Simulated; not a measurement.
# GeSb4Te4: Ga on a Sb site, part 2 of 3

What does Ga on a Sb site do to the electrons of GeSb4Te4 (P-3m1 host)? The defect is relaxed in a supercell and its densities are compared with the perfect crystal's.

DFT PBE, scalar-relativistic, plane waves, PAW. The steps go on from the part before.

**4. The neutral defect**

Input file input.yaml:

```yaml
crystal:
  lattice:
    - [8.668499, 0.0, 0.0]
    - [-4.334249, 7.50714, 0.0]
    - [0.0, 0.0, 17.367316]
  atoms:
    - { symbol: Ge, position: [-0.0006203119, -0.0015614165, 0.0007422448] }
    - { symbol: Ge, position: [-0.0005657665, 0.5007372268, 0.0008194469] }
    - { symbol: Ge, position: [0.5000348474, 4.29659e-05, -0.0033665609] }
    - { symbol: Ge, position: [0.5016324359, 0.5007344838, 0.0007496348] }
    - { symbol: Ga, position: [0.1675505817, 0.3339025818, 0.5370587384], spin: 0.2 }
    - { symbol: Sb, position: [0.1681515077, 0.8342475467, 0.5445630368] }
    - { symbol: Sb, position: [0.6667934624, 0.3326555377, 0.5444827774] }
    - { symbol: Sb, position: [0.6670168548, 0.8342576989, 0.54453387] }
    - { symbol: Sb, position: [0.3293556092, 0.1716675101, 0.4621863084], spin: 0.2 }
    - { symbol: Sb, position: [0.3294685585, 0.6578937994, 0.4623307867], spin: 0.2 }
    - { symbol: Sb, position: [0.8430158756, 0.171531373, 0.4620881044], spin: 0.2 }
    - { symbol: Sb, position: [0.8338925563, 0.6668963081, 0.4560531143] }
    - { symbol: Sb, position: [0.3327570729, 0.1675595145, 0.7869198598] }
    - { symbol: Sb, position: [0.3326745144, 0.6650426492, 0.7868308151] }
    - { symbol: Sb, position: [0.8353080835, 0.167653083, 0.7868382648] }
    - { symbol: Sb, position: [0.833487066, 0.6667750183, 0.7835133217] }
    - { symbol: Sb, position: [0.1668565555, 0.3333910906, 0.2109642537] }
    - { symbol: Sb, position: [0.1700202715, 0.8349145791, 0.2146710155] }
    - { symbol: Sb, position: [0.6654083495, 0.3303465842, 0.2146206429] }
    - { symbol: Sb, position: [0.6654534903, 0.8348249727, 0.2146854782] }
    - { symbol: Te, position: [0.1671867456, 0.3335516518, 0.9031173785] }
    - { symbol: Te, position: [0.1650065702, 0.8324669204, 0.9016554238] }
    - { symbol: Te, position: [0.6682275267, 0.3357070264, 0.9016849583] }
    - { symbol: Te, position: [0.668256175, 0.832419727, 0.9016452981] }
    - { symbol: Te, position: [0.3342715391, 0.1664697313, 0.0956187803] }
    - { symbol: Te, position: [0.3342742581, 0.6676933074, 0.0956241321] }
    - { symbol: Te, position: [0.8330952769, 0.1664881185, 0.0956018141] }
    - { symbol: Te, position: [0.8338806418, 0.6668914841, 0.097790886] }
    - { symbol: Te, position: [0.003498706, 0.0064030941, 0.6867020833] }
    - { symbol: Te, position: [0.0035146921, 0.4970201468, 0.6866617237] }
    - { symbol: Te, position: [0.5004060634, 0.0001717429, 0.6895035971] }
    - { symbol: Te, position: [0.4940003259, 0.4969728993, 0.6866193064] }
    - { symbol: Te, position: [0.0007870287, 0.0005667816, 0.3103721314] }
    - { symbol: Te, position: [0.0006902245, 0.5000447048, 0.3103570416] }
    - { symbol: Te, position: [0.5006896326, 0.0002595282, 0.316335173] }
    - { symbol: Te, position: [0.5001885526, 0.4999503061, 0.3102867058] }
magnetization:
  spin_polarized: true
basis:
  ecutwfc: 420
  fft_grid_basis: typed
kpoints:
  mp_grid: { grid: [3, 3, 1] }
hamiltonian:
  xc: pbe
  pseudopotentials: { kind: paw }
scf:
  occupations: { method: gaussian, width: 0.05 }
output:
  forces: true
  stress: false
  eigenvalues: true
  bader: true
  write_density: true
  volumetric_format: npy
  populations: true
```

Run with:

```bash
dft run input.yaml --threads 8 --pin off --max-ram 16384MiB --backend cpu --events-out ev --progress --plain --runs-dir out
```

What it wrote:

```text
Warning: RAYON_NUM_THREADS=8 ignored (pool sized by the plan → 8); use --threads N
Engine: dft, aarch64-unknown-linux-gnu
Pseudopotentials: kind: paw
Pseudopotential: Ge, paw, valence charge 14, recommended cutoff 420 eV (normal), Ge.paw
Pseudopotential: Ga, paw, valence charge 13, recommended cutoff 420 eV (normal), Ga.paw
Pseudopotential: Sb, paw, valence charge 15, recommended cutoff 420 eV (normal), Sb.paw
Pseudopotential: Te, paw, valence charge 16, recommended cutoff 420 eV (normal), Te.paw
Functional definition: PBE
  parameter kappa = 0.804
  parameter beta = 0.06672455060314922
  exchange = pbe_x(kappa = kappa, mu = beta*pi^2/3)
  correlation = pbe_c(beta = beta)
Crystal: 36 atoms, lattice volume = 1130.189 Å³
Basis set: ecut = 420 eV, 22121 PW (Γ), exchange–correlation on 120×120×240 points (8 copies of the dense FFT grid, shifted against one another)
Bands: 331, of which v1, the nominal top of the filled ones, is band 275 counted from 1 (274 counted from 0)
Symmetry: 1 space group operations
Space group: P1 (ITA 1), of the structure as read, at distance tolerance 1.0e-4 Å
Magnetic group: BNS 1.1 (UNI 1), of the structure as read, at distance tolerance 1.0e-4 Å
k-points: 5 of 9 (time reversal used)
Non-local potential: Ge, projectors of the file, l = 0: 2, l = 1: 2, l = 2: 3, l = 3: 1
Non-local potential: Ga, projectors of the file, l = 0: 2, l = 1: 2, l = 2: 3, l = 3: 1
Non-local potential: Sb, projectors of the file, l = 0: 2, l = 1: 2, l = 2: 2, l = 3: 2
Non-local potential: Te, projectors of the file, l = 0: 2, l = 1: 2, l = 2: 2, l = 3: 2
PAW form: soft (Blöchl's): semilocal exchange-correlation on the pseudo side does not see the compensation charge
PAW one-centre angular grid: Ge, 590 points (default); XC on 64 Gauss nodes
PAW one-centre angular grid: Ga, 590 points (default); XC on 64 Gauss nodes
PAW one-centre angular grid: Sb, 590 points (default); XC on 64 Gauss nodes
PAW one-centre angular grid: Te, 590 points (default); XC on 64 Gauss nodes
Initial density: superposition of atomic densities (chi_scale 0.1, normalization cell)
Starting moments: Σ|m| = 0.8 μB on 4 of 36 sites
Initial wavefunctions: pseudopotential atomic-orbital guess
Functional: x = pbe(κ = 0.804, μ = 0.2195149727645171), c = pbe(β = 0.06672455060314922)
iter 1 solved again at ethr=1.12e-3 eV; its pass at ethr=3.10e-3 eV (dr2=6.14e0 eV) is discarded
SCF iter   1: F=—  HF=-229913.438357 eV  |F-HF|=—  |Δ(HF+E_count)|=         —  Δρ=8.80e-3 (↑8.53e-3 ↓8.80e-3)  dr2=6.12e0  dr2_m=1.72e-1  M=0.000 μB ∫|m|=0.097 μB  β_m=0.30  ethr=1.12e-3  ⟨swp⟩=2.4  Hψ=16395  notcnv=0
preconditioner: auto → Resta (q_TF=auto, 2.420 Å⁻¹)  ε∞=4.3  [insulator: Δε(μ)=0.420 eV  Ē_g=8.552 eV  σ=0.050 eV  W_gap=1.00  n_scr=270 (ndim 8)  ℏωp=15.6 eV  f_vac=0.003  D(μ)=0.00/eV (n_scr^D=0)  ε∞_Penn≈4.3]
spin=Collinear: Resta preconditioning applied to the charge; magnetization (m = ρ↑ − ρ↓) channel mixes plain (no charge-response kernel on spin).
SCF iter   2: F=—  HF=-229912.788838 eV  |F-HF|=—  |Δ(HF+E_count)|=   6.50e-1  Δρ=6.29e-3 (↑6.08e-3 ↓6.29e-3)  dr2=2.14e0  dr2_m=8.57e-2  M=0.000 μB ∫|m|=0.074 μB  β_m=0.30  ethr=1.11e-3  ⟨swp⟩=2.6  Hψ=3878  notcnv=0
SCF iter   3: F=—  HF=-229912.574506 eV  |F-HF|=—  |Δ(HF+E_count)|=   2.14e-1  Δρ=3.28e-3 (↑3.08e-3 ↓3.28e-3)  dr2=3.39e-1  dr2_m=4.26e-2  M=0.000 μB ∫|m|=0.057 μB  β_m=0.30  ethr=3.90e-4  ⟨swp⟩=3.0  Hψ=4224  notcnv=0  defer=447
SCF iter   4: F=—  HF=-229912.574604 eV  |F-HF|=—  |Δ(HF+E_count)|=   9.86e-5  Δρ=2.44e-3 (↑2.29e-3 ↓2.44e-3)  dr2=1.61e-1  dr2_m=2.12e-2  M=0.000 μB ∫|m|=0.044 μB  β_m=0.30  ethr=6.17e-5  ⟨swp⟩=1.9  Hψ=3187  notcnv=0  defer=447
SCF iter   5: F=—  HF=-229912.590660 eV  |F-HF|=—  |Δ(HF+E_count)|=   1.61e-2  Δρ=1.14e-3 (↑1.04e-3 ↓1.14e-3)  dr2=1.37e-2  dr2_m=1.06e-2  M=0.000 μB ∫|m|=0.034 μB  β_m=0.30  ethr=2.93e-5  ⟨swp⟩=2.0  Hψ=3724  notcnv=0  defer=447
SCF iter   6: F=—  HF=-229912.592166 eV  |F-HF|=—  |Δ(HF+E_count)|=   1.51e-3  Δρ=7.76e-4 (↑7.35e-4 ↓7.76e-4)  dr2=4.56e-3  dr2_m=5.27e-3  M=0.000 μB ∫|m|=0.026 μB  β_m=0.30  ethr=2.49e-6  ⟨swp⟩=2.0  Hψ=3470  notcnv=0  defer=447
SCF iter   7: F=—  HF=-229912.593524 eV  |F-HF|=—  |Δ(HF+E_count)|=   1.36e-3  Δρ=5.18e-4 (↑5.18e-4 ↓5.08e-4)  dr2=6.42e-4  dr2_m=2.63e-3  M=0.000 μB ∫|m|=0.020 μB  β_m=0.30  ethr=8.30e-7  ⟨swp⟩=2.0  Hψ=3694  notcnv=0  defer=447
Mixer restart at iter 7: flushing history
spin-set hold released at iteration 7 (site moments contracting): the magnetisation degrees of freedom join the quasi-Newton model from the next iteration; the mixer history was flushed
SCF iter   8: F=—  HF=-229912.593867 eV  |F-HF|=—  |Δ(HF+E_count)|=   3.44e-4  Δρ=3.66e-4 (↑3.66e-4 ↓3.62e-4)  dr2=3.93e-4  dr2_m=1.31e-3  M=0.000 μB ∫|m|=0.016 μB  β_m=0.65  ethr=1.17e-7  ⟨swp⟩=2.0  Hψ=3014  notcnv=0  defer=447
SCF iter   9: F=—  HF=-229912.594536 eV  |F-HF|=—  |Δ(HF+E_count)|=   6.69e-4  Δρ=4.16e-5 (↑4.16e-5 ↓3.78e-5)  dr2=1.57e-3  dr2_m=1.37e-6  M=0.000 μB ∫|m|=0.004 μB  β_m=0.50  ethr=7.14e-8  ⟨swp⟩=2.0  Hψ=3814  notcnv=0  defer=447
SCF iter  10: F=—  HF=-229912.594455 eV  |F-HF|=—  |Δ(HF+E_count)|=   8.12e-5  Δρ=2.25e-5 (↑2.25e-5 ↓2.20e-5)  dr2=3.46e-5  dr2_m=7.60e-7  M=0.000 μB ∫|m|=0.003 μB  β_m=0.75  ethr=7.14e-8  ⟨swp⟩=2.0  Hψ=3290  notcnv=0  defer=447
SCF iter  11: F=—  HF=-229912.594908 eV  |F-HF|=—  |Δ(HF+E_count)|=   4.53e-4  Δρ=9.88e-6 (↑9.88e-6 ↓9.64e-6)  dr2=8.45e-6  dr2_m=7.91e-8  M=0.000 μB ∫|m|=0.001 μB  β_m=0.86  ethr=6.28e-9  ⟨swp⟩=2.0  Hψ=4510  notcnv=0  defer=496
SCF iter  12: F=—  HF=-229912.594918 eV  |F-HF|=—  |Δ(HF+E_count)|=   9.50e-6  Δρ=4.73e-6 (↑4.54e-6 ↓4.73e-6)  dr2=2.06e-5  dr2_m=1.10e-9  M=-0.000 μB ∫|m|=0.000 μB  β_m=0.86  ethr=1.54e-9  ⟨swp⟩=2.0  Hψ=4014  notcnv=0  defer=496
SCF iter  13: F=—  HF=-229912.594917 eV  |F-HF|=—  |Δ(HF+E_count)|=   4.64e-7  Δρ=2.71e-6 (↑2.71e-6 ↓2.67e-6)  dr2=6.08e-6  dr2_m=9.09e-10  M=-0.000 μB ∫|m|=0.000 μB  β_m=0.64  ethr=1.54e-9  ⟨swp⟩=2.0  Hψ=3338  notcnv=0  defer=496
SCF iter  14: F=—  HF=-229912.594917 eV  |F-HF|=—  |Δ(HF+E_count)|=   4.29e-7  Δρ=7.53e-7 (↑7.53e-7 ↓7.02e-7)  dr2=2.48e-7  dr2_m=7.70e-10  M=-0.000 μB ∫|m|=0.000 μB  β_m=0.76  ethr=1.10e-9  ⟨swp⟩=2.0  Hψ=4014  notcnv=0  defer=496
SCF iter  15: F=-229912.594917 eV  HF=-229912.594917 eV  |F-HF|=3.35e-9  |Δ(HF+E_count)|=  3.78e-10  Δρ=2.76e-7 (↑2.76e-7 ↓2.74e-7)  dr2=6.71e-9  dr2_m=1.61e-10  M=-0.000 μB ∫|m|=0.000 μB  ethr=1.82e-11  ⟨swp⟩=10.6  Hψ=15298  notcnv=0
SCF 1 converged in 15 iterations: F = -229912.594917 eV  dr2 = 6.71e-9
WARN: the starting moments were not kept: the SCF closed with an absolute magnetisation of 5.4e-5 μB, where they sum to 0.8 μB in size (4 sites). That is at most 0.1 of that sum. Measured as dr2_m measures the in/out step, that magnetisation stands 3.5e-11 eV from none, at or under the dr2_threshold of 1.0e-7 eV: it is no larger than a step whose dr2_m would equal this threshold. The system may hold no moment; this SCF shows only that its start led to no more than that. To try another start: raise the starting moments (crystal.atoms[].spin, magnetization.per_species, magnetization.initial_magnetization, or on a non-collinear deck that types none of these the spinor_matrix: blocks that start its atoms; where the total moment is fixed, keep their sum and leave initial_magnetization as it is; typed ones take the place of any that the run laid by itself, positive ones on a crystal's lanthanoids without a Hubbard term where scf.initial_density.shell_occupations: [] is typed) or, if the notice of its spin-set hold's release reads "site moments contracting" or "site moments show no strong build", lengthen the hold (scf.mixing.spin_hold: { on: { confirm: 4 } }). Each may lead to a state that holds a moment. A second SCF, from the converged charge density, with the starting moments and any scf.initial_density.shell_occupations laid on it anew, would have followed, and was not run: the deck does not ask for one (magnetization.retry_lost_moments is false, the default). To let it run, set magnetization.retry_lost_moments: true and run the deck again, where that key's refused combinations let it; where memory then withholds it, that run's warning says so.
SCF converged after 15 iterations
Magnetization: -0.0000 μB (275.0000 up, 275.0000 down)
Absolute magnetization: 0.0001 μB (∫|ρ↑−ρ↓|, with the PAW one-centre terms)
Spin contamination: 0.0000 ħ² per cell (⟨S²⟩ above its minimum at these occupations)
Per-site moments (μB) at R_I (Å): [(1.528170081118255e-7, 1.238443358214893), (1.541513581247524e-7, 1.237919436911968), (2.3211559251932068e-7, 1.24070262701474), (1.5574654415195455e-7, 1.238298129642123), (-5.223529254443306e-7, 1.1371971159187897), (3.012833361149504e-6, 1.2003265544350878), (2.999632918856715e-6, 1.2001105267696466), (3.005192472296663e-6, 1.2000683648719426), (-3.381996827261921e-6, 1.1378184699800802), (-3.3758829373582572e-6, 1.1371971159187897), (-3.3918834633383125e-6, 1.1395007601514924), (1.4906345586960457e-7, 1.2135273383787988), (1.7520779110269565e-7, 1.2470902068259944), (1.7254689260776045e-7, 1.246638845970128), (1.7405989784973372e-7, 1.2471971666304973), (2.23510622271595e-7, 1.2597814666480938), (2.948764425869277e-7, 1.2526935857037236), (5.339098356162221e-7, 1.2431007154620841), (5.325881929290607e-7, 1.242908347623652), (5.326184757203182e-7, 1.2427840037776774), (6.324986780211582e-8, 1.2497363537659432), (9.274025920584974e-8, 1.24070262701474), (9.58111920165324e-8, 1.2422341609678167), (9.503623233143441e-8, 1.2428572628031762), (-5.365694494837823e-8, 1.238298129642123), (-5.6779559560054616e-8, 1.2384543661368952), (-5.5647054192197764e-8, 1.237919436911968), (-2.3011564887040528e-8, 1.2399590671740537), (8.132449047064611e-8, 1.2470902068259944), (8.249836379806524e-8, 1.246638845970128), (1.6835225679927162e-7, 1.2497168618759442), (8.430894717186101e-8, 1.2474081572522198), (-3.6811172696404043e-7, 1.2431985763729507), (-3.629026543354445e-7, 1.2431007154620841), (-8.306307378034379e-8, 1.2553217515596182), (-3.68719570622885e-7, 1.2427840037776774)]
Free energy (F): -229912.594917 eV
Harris-Foulkes:  -229912.594917 eV  (|F-HF|=3.35e-9)
Internal energy: -229912.594915 eV  (E = F + TS)
E sigma→0 (E₀):  -229912.594916 eV
Entropy (-TS):   -0.000002 eV (-0.000 meV/atom)
Fermi energy:    8.998638 eV
--- Per-component energies (eV) ---
  E_band       = -7553.479564
  E_kinetic    = 6518.710666
  E_local      = -57419.652937  (includes V_loc(G=0)·N_el)
  E_nonlocal   = 2534.814171
  E_hartree    = 29656.739927
  E_xc         = -4425.995143
  E_vxc        = -3409.917617  (∫ρ·V_xc dr)
  E_paw        = -153258.206375  (= ΣΔE_a)
  E_vpaw       = -15090.917259  (= ΣTr[D̂ρ^β])
  E_aug_tail   = -0.002073  (compensation charges beyond the density's cutoff)
  E_ewald      = -53519.003152
  E_smearing   = -0.000002  (= −TS)
  E_closure    = -0.000000  (closes the sum)
  Σ components = -229912.594917   (vs F -229912.594917, Δ=0.00e0)
--- Forces (eV/Å), atoms counted from 1 ---
  atom   1  Ge    -0.00008346     0.00361949     0.00958068
  atom   2  Ge     0.00306564    -0.00125346     0.01037034
  atom   3  Ge     0.00202320     0.00037556    -0.02082414
  atom   4  Ge    -0.00093497     0.00011429     0.00927851
  atom   5  Ga    -0.01086230    -0.00966108    -0.00673113
  atom   6  Sb     0.00877110     0.00096246     0.00672641
  atom   7  Sb     0.00046397    -0.00708245     0.01107167
  atom   8  Sb    -0.00697177     0.00186357     0.01029581
  atom   9  Sb     0.00345005    -0.00390162    -0.00556701
  atom  10  Sb    -0.00321549     0.00862093    -0.01047683
  atom  11  Sb     0.00897977     0.00530618     0.00224369
  atom  12  Sb     0.00162008     0.00324729    -0.00744911
  atom  13  Sb     0.00712665    -0.00262920     0.00769706
  atom  14  Sb     0.00231038     0.00798045     0.00955977
  atom  15  Sb    -0.00848540    -0.00600242     0.01083840
  atom  16  Sb    -0.00038043    -0.00106022    -0.01631502
  atom  17  Sb     0.00099515     0.00027279    -0.02278459
  atom  18  Sb    -0.00765644    -0.00422187    -0.00286089
  atom  19  Sb     0.00395901     0.01165010    -0.00354949
  atom  20  Sb     0.01174618    -0.00206698    -0.00345221
  atom  21  Te    -0.00058689    -0.00037922     0.00130340
  atom  22  Te     0.00788955     0.00466664     0.00395938
  atom  23  Te    -0.00028414    -0.01081210     0.00317551
  atom  24  Te    -0.01047113     0.00579861     0.00509571
  atom  25  Te    -0.00835382     0.00343631     0.00213019
  atom  26  Te    -0.00098013    -0.00921946     0.00212478
  atom  27  Te     0.00666859     0.00360624     0.00266214
  atom  28  Te    -0.00020967    -0.00091661    -0.00344252
  atom  29  Te     0.00153561    -0.00280819    -0.00866678
  atom  30  Te    -0.00351771     0.00286874    -0.00920193
  atom  31  Te     0.00027029     0.00091103    -0.00854789
  atom  32  Te     0.00467231     0.00183058    -0.00559763
  atom  33  Te    -0.00333988    -0.00243630     0.00056454
  atom  34  Te    -0.00216759    -0.00064992     0.00150968
  atom  35  Te    -0.00425021    -0.00257689     0.01873938
  atom  36  Te    -0.00279575     0.00054651     0.00655147
  max |Σ_I F_I| component: 1.14e-5 eV/Å
--- Band table (eV; the first three rows and the last of 10) ---
[... 4 lines left out ...]
--- Löwdin populations: 36 sites ---
  site symbol       q [e]    m [muB]
     0     Ge     14.0656     0.0000
     1     Ge     14.0656     0.0000
     2     Ge     14.0683     0.0000
     3     Ge     14.0656     0.0000
     4     Ga     13.3828    -0.0000
     5     Sb     14.9540     0.0000
     6     Sb     14.9540     0.0000
     7     Sb     14.9539     0.0000
     8     Sb     14.9392    -0.0000
     9     Sb     14.9391    -0.0000
    10     Sb     14.9398    -0.0000
    11     Sb     14.9760     0.0000
    12     Sb     14.7350     0.0000
    13     Sb     14.7350     0.0000
    14     Sb     14.7351     0.0000
    15     Sb     14.7499     0.0000
    16     Sb     14.7360     0.0000
    17     Sb     14.7505     0.0000
    18     Sb     14.7503     0.0000
    19     Sb     14.7505     0.0000
    20     Te     16.0424     0.0000
    21     Te     16.0335     0.0000
    22     Te     16.0337     0.0000
    23     Te     16.0339     0.0000
    24     Te     16.0348    -0.0000
    25     Te     16.0348    -0.0000
    26     Te     16.0348    -0.0000
    27     Te     16.0302    -0.0000
    28     Te     16.0168     0.0000
    29     Te     16.0168     0.0000
    30     Te     16.0508     0.0000
    31     Te     16.0170     0.0000
    32     Te     16.0330    -0.0000
    33     Te     16.0331    -0.0000
    34     Te     16.0202     0.0000
    35     Te     16.0330    -0.0000
  spilling = 0.002281 (of n_electrons = 550.000000)
--- Bader charges: 36 sites ---
  site symbol  charge [e]  shift [e]    m [muB]
     0     Ge      0.4150     0.0000     0.0000
     1     Ge      0.4150     0.0000     0.0000
     2     Ge      0.4106     0.0000     0.0000
     3     Ge      0.4150     0.0000     0.0000
     4     Ga      0.2082     0.0000     0.0000
     5     Sb      0.0535     0.0000     0.0000
     6     Sb      0.0532     0.0000     0.0000
     7     Sb      0.0534     0.0000     0.0000
     8     Sb     -0.0544     0.0000     0.0000
     9     Sb     -0.0548     0.0000     0.0000
    10     Sb     -0.0542     0.0000     0.0000
    11     Sb      0.0420     0.0000     0.0000
    12     Sb      0.5217     0.0000     0.0000
    13     Sb      0.5216     0.0000     0.0000
    14     Sb      0.5216     0.0000     0.0000
    15     Sb      0.5055     0.0000     0.0000
    16     Sb      0.5197     0.0000     0.0000
    17     Sb      0.5029     0.0000     0.0000
    18     Sb      0.5033     0.0000     0.0000
    19     Sb      0.5029     0.0000     0.0000
    20     Te     -0.4367     0.0000     0.0000
    21     Te     -0.4312     0.0000     0.0000
    22     Te     -0.4312     0.0000     0.0000
    23     Te     -0.4313     0.0000     0.0000
    24     Te     -0.4356     0.0000     0.0000
    25     Te     -0.4355     0.0000     0.0000
    26     Te     -0.4355     0.0000     0.0000
    27     Te     -0.4290     0.0000     0.0000
    28     Te     -0.3298     0.0000     0.0000
    29     Te     -0.3300     0.0000     0.0000
    30     Te     -0.3264     0.0000     0.0000
    31     Te     -0.3302     0.0000     0.0000
    32     Te     -0.3128     0.0000     0.0000
    33     Te     -0.3129     0.0000     0.0000
    34     Te     -0.2808     0.0000     0.0000
    35     Te     -0.3129     0.0000     0.0000
  estimated error of the sums over rays = 4.1e-4 e
```

Run time: 3.1 min. Hardware: 8 threads of Arm Neoverse V2, shared host; peak memory 12 GiB.

Density of the defect cell less that of the perfect one in a lattice plane of the grid's cell (edges 8.67 and 17.37 Å, at 0.330 of the third edge), which holds Ga and Sb and Te.

Values in e/Å³, 12 rows by 6 columns:
```
 0.00  0.51  0.00  0.00 -0.10  0.00
 0.00 -0.02  0.00  0.00  0.00  0.00
 0.01  0.00  0.01  0.00  0.00  0.00
 0.02  0.00  0.01  0.00  0.00  0.00
-0.03 -1.61 -0.03  0.00  0.00  0.00
-0.01  0.17  0.00  0.01  0.00  0.01
 0.00  0.00  0.00 -0.01  0.00 -0.02
-0.01  0.00 -0.01 -0.01  0.00 -0.01
 0.00 -0.68  0.00  0.01  0.11  0.01
 0.00  0.34  0.00 -0.01 -0.03 -0.01
 0.00  0.00  0.00  0.00  0.00  0.00
 0.00  0.00  0.00  0.00  0.00  0.00
```
Columns run along the first of these edges and rows up along the second, over one cell in 6 and 12 even steps from the bottom left corner. Atoms in the plane (fractional): Ga at (0.17, 0.54), Sb at (0.67, 0.54), Sb at (0.17, 0.21), Sb at (0.67, 0.21), Te at (0.17, 0.90), Te at (0.67, 0.90).

(Part 2 of 3 ends here.)
